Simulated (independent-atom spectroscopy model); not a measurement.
# FeSe2: spectra and optical constants from atomic data

Aim: from the formula and density of FeSe2, work out its core-loss edges, its attenuation of X-rays, its thin-foil X-ray spectrum and its fluorescence spectrum.

Method: independent atoms, textbook formulas over atomic cross sections; no chemical shifts or fine structure; level and line energies, yields and scattering factors come from tables; computed with independent-atom spectroscopy model, version 2.

## (1) What is given

- formula: FeSe2
- density: 7.163 g/cm³ (from a measured cell)
- molar mass: 213.79 g/mol
- atoms per volume: 60.5 per nm³

```tsv
element	atoms (%)	mass (%)
Fe	33.3	26.1
Se	66.7	73.9
```

## (2) Core-loss edges

Model: core-loss signal of a thin specimen = atoms x partial cross section (first Born, Dirac-Hartree-Slater continuum), each subshell from its own tabulated edge; single scattering, no white lines; K, p, d and f edges from 35 to 3200 eV, the lower partner alone where a pair is split widely.

Settings:

```json
{
  "elements": ["Fe", "Se"],
  "counts": [1, 2],
  "density": 7.163,
  "beam_energy": 80,
  "collection_angle": 10,
  "window": 100
}
```

Units: density in g/cm³, beam_energy in keV, collection_angle in mrad, window in eV.

Values from the result record (blanks as "-"):

```text
status: converged
edge_element: ["Fe", "Se", "Se", "Fe", "Se"]
edge_name: ["M23", "M45", "M23", "L23", "L3"]
edge_energy [eV]: [52.7, 54.6, 160.7, 706.8, 1433.9]
edge_cross_section [b]: [44436.0, 196100.0, 10735.0, 2154.6, 164.33]
edge_signal [% of strongest]: [11.33, 100.0, 5.4743, 0.54937, 0.083796]
```

Spectrum (EELS), without widths or background.

```
Fe M23 52.70      11.3 #######################
Se M45 54.60       100 ################################
Se M23 160.7      5.47 ####################
Fe L23 706.8     0.549 ###########
  Se L3 1434    0.0838 ###
```
(bars on a logarithmic scale, % of the strongest)

## (3) Attenuation of hard X-rays

Model: mass attenuation by the mixture rule over the Elam, Ravel and Sieber tables (photoabsorption, coherent and incoherent scattering); narrow-beam half-value layer.

Settings:

```json
{
  "elements": ["Fe", "Se"],
  "counts": [1, 2],
  "density": 7.163,
  "photon_energy": [2.68, 5.27, 5.62, 10, 50, 59.54, 80, 100, 140.5, 200]
}
```

Units: density in g/cm³, photon_energy in keV.

Values from the result record (blanks as "-"):

```text
status: converged
mass_attenuation [cm^2/g]: [1291.4, 217.32, 182.69, 77.198, 3.3663, 2.0871, 0.96085, 0.5609, 0.28066, 0.16682]
half_value_layer [mm]: [0.00074931, 0.0044528, 0.0052969, 0.012535, 0.28746, 0.46364, 1.0071, 1.7252, 3.4478, 5.8006]
photo_share [%]: [99.673, 98.644, 98.459, 97.831, 91.393, 88.107, 79.415, 69.547, 49.785, 29.0]
coherent_share [%]: [0.32516, 1.3348, 1.5147, 2.075, 4.9026, 5.8901, 7.7045, 8.9167, 9.6083, 8.3323]
incoherent_share [%]: [0.0018426, 0.020924, 0.026237, 0.094257, 3.7049, 6.0025, 12.88, 21.537, 40.607, 62.667]
```

With the share that passes 1 mm:

```tsv
energy (keV)	μ/ρ (cm²/g)	μ (1/cm)	half-value layer (mm)	through 1 mm
2.680	1290	9250	7.49e-04	< 1e-13
5.270	217	1560	0.00445	< 1e-13
5.620	183	1310	0.00530	< 1e-13
10.00	77.2	553	0.0125	< 1e-13
50.00	3.37	24.1	0.287	0.090
59.54	2.09	15.0	0.464	0.22
80.00	0.961	6.88	1.01	0.50
100.0	0.561	4.02	1.73	0.67
140.5	0.281	2.01	3.45	0.82
200.0	0.167	1.19	5.80	0.89
```

## (4) X-ray lines from a thin foil

Model: thin-foil X-ray emission: photons = atoms x relativistic binary-encounter-Bethe cross section (averaged denominator) with Coster-Kronig feeding x tabulated yield and branching; no absorption or detector response; main K, L (from Ca) and M (from Gd) lines over 0.5 percent, close pairs merged.

Settings:

```json
{
  "elements": ["Fe", "Se"],
  "counts": [1, 2],
  "density": 7.163,
  "beam_energy": 200.0,
  "range_end": 40
}
```

Units: density in g/cm³, beam_energy in keV, range_end in keV.

Values from the result record (blanks as "-"):

```text
status: converged
line_element: ["Fe", "Fe", "Fe", "Fe", "Fe", "Se", "Se", "Se", "Se", "Se", "Fe", "Fe", "Se", "Se", "Se"]
line_name: ["Ll", "Ln", "La1+2", "Lb1", "Lb3+4", "Ll", "Ln", "La1+2", "Lb1", "Lb3+4", "Ka1+2", "Kb1+3", "Ka1+2", "Kb1+3", "Kb2"]
line_energy [keV]: [0.6152, 0.6282, 0.7045, 0.7175, 0.7921, 1.2043, 1.2447, 1.3791, 1.4195, 1.4898, 6.3995, 7.058, 11.208, 12.494, 12.652]
line_intensity [% of strongest]: [3.9204, 1.0481, 36.85, 10.522, 2.0948, 4.4598, 1.6944, 100.0, 42.775, 5.874, 50.166, 6.7399, 75.646, 11.347, 0.62295]
```

Spectrum (EDX); heights are relative areas.

```
   Fe Lℓ 0.6152      3.92 #
   Fe Lη 0.6282      1.05 
Fe Lα1+2 0.7045      36.9 ############
  Fe Lβ1 0.7175      10.5 ###
Fe Lβ3+4 0.7921      2.09 #
    Se Lℓ 1.204      4.46 #
    Se Lη 1.245      1.69 #
 Se Lα1+2 1.379       100 ################################
   Se Lβ1 1.419      42.8 ##############
 Se Lβ3+4 1.490      5.87 ##
 Fe Kα1+2 6.400      50.2 ################
 Fe Kβ1+3 7.058      6.74 ##
 Se Kα1+2 11.21      75.6 ########################
 Se Kβ1+3 12.49      11.3 ####
   Se Kβ2 12.65     0.623
```
(% of the strongest)

## (5) XRF spectrum

Model: primary fluorescence of a thick sample under monochromatic X-rays (Sherman equation, cascade cross sections of xraylib); no secondary enhancement or detector response; lines over 1 keV and 0.3 percent, close pairs merged; depth is the 1/e depth of the way in and out.

Settings:

```json
{
  "elements": ["Fe", "Se"],
  "counts": [1, 2],
  "density": 7.163,
  "photon_energy": 22.163,
  "incidence_angle": 90,
  "take_off_angle": 30
}
```

Units: density in g/cm³, photon_energy in keV, incidence_angle in degrees, take_off_angle in degrees.

Values from the result record (blanks as "-"):

```text
status: converged
line_element: ["Fe", "Fe", "Se", "Se", "Se"]
line_name: ["Ka1+2", "Kb1+3", "Ka1+2", "Kb1+3", "Kb2"]
line_energy [keV]: [6.3995, 7.058, 11.208, 12.494, 12.652]
line_intensity [% of strongest]: [5.7114, 0.96908, 100.0, 18.718, 1.0532]
line_depth [um]: [4.8324, 6.1029, 9.5989, 11.978, 12.277]
```

Spectrum (XRF), without widths or background.

```
Fe Kα1+2 6.400      5.71 ##
Fe Kβ1+3 7.058     0.969 
Se Kα1+2 11.21       100 ################################
Se Kβ1+3 12.49      18.7 ######
  Se Kβ2 12.65      1.05
```
(% of the strongest)

## (6) Summary of results

| quantity | value |
| --- | --- |
| strongest loss edge | Se M45, 54.60 eV |
| half-value layer at 2.680 and 200.0 keV | 7.49e-04 and 5.80 mm |
| strongest thin-foil line | Se Lα1+2, 1.379 keV |
| strongest fluorescence line | Se Kα1+2, 11.21 keV |
| depth of that line | 9.60 μm |

**Reading.** The strongest feature of the loss spectrum is Se M45 at 54.60 eV. With 67 % of the atoms, Se carries 90 % of the listed signal. Fe M23 and Se M45 lie only 1.9 eV apart and may overlap. Compton scattering overtakes photoabsorption between 140.5 and 200.0 keV. The strongest feature of the thin-foil spectrum is Se Lα1+2 at 1.379 keV. With 67 % of the atoms, Se carries 69 % of the listed signal. The strongest feature of the fluorescence is Se Kα1+2 at 11.21 keV. With 67 % of the atoms, Se carries 95 % of the listed signal. Bonding is absent from the model, so shifts and fine structure near edges are missing.
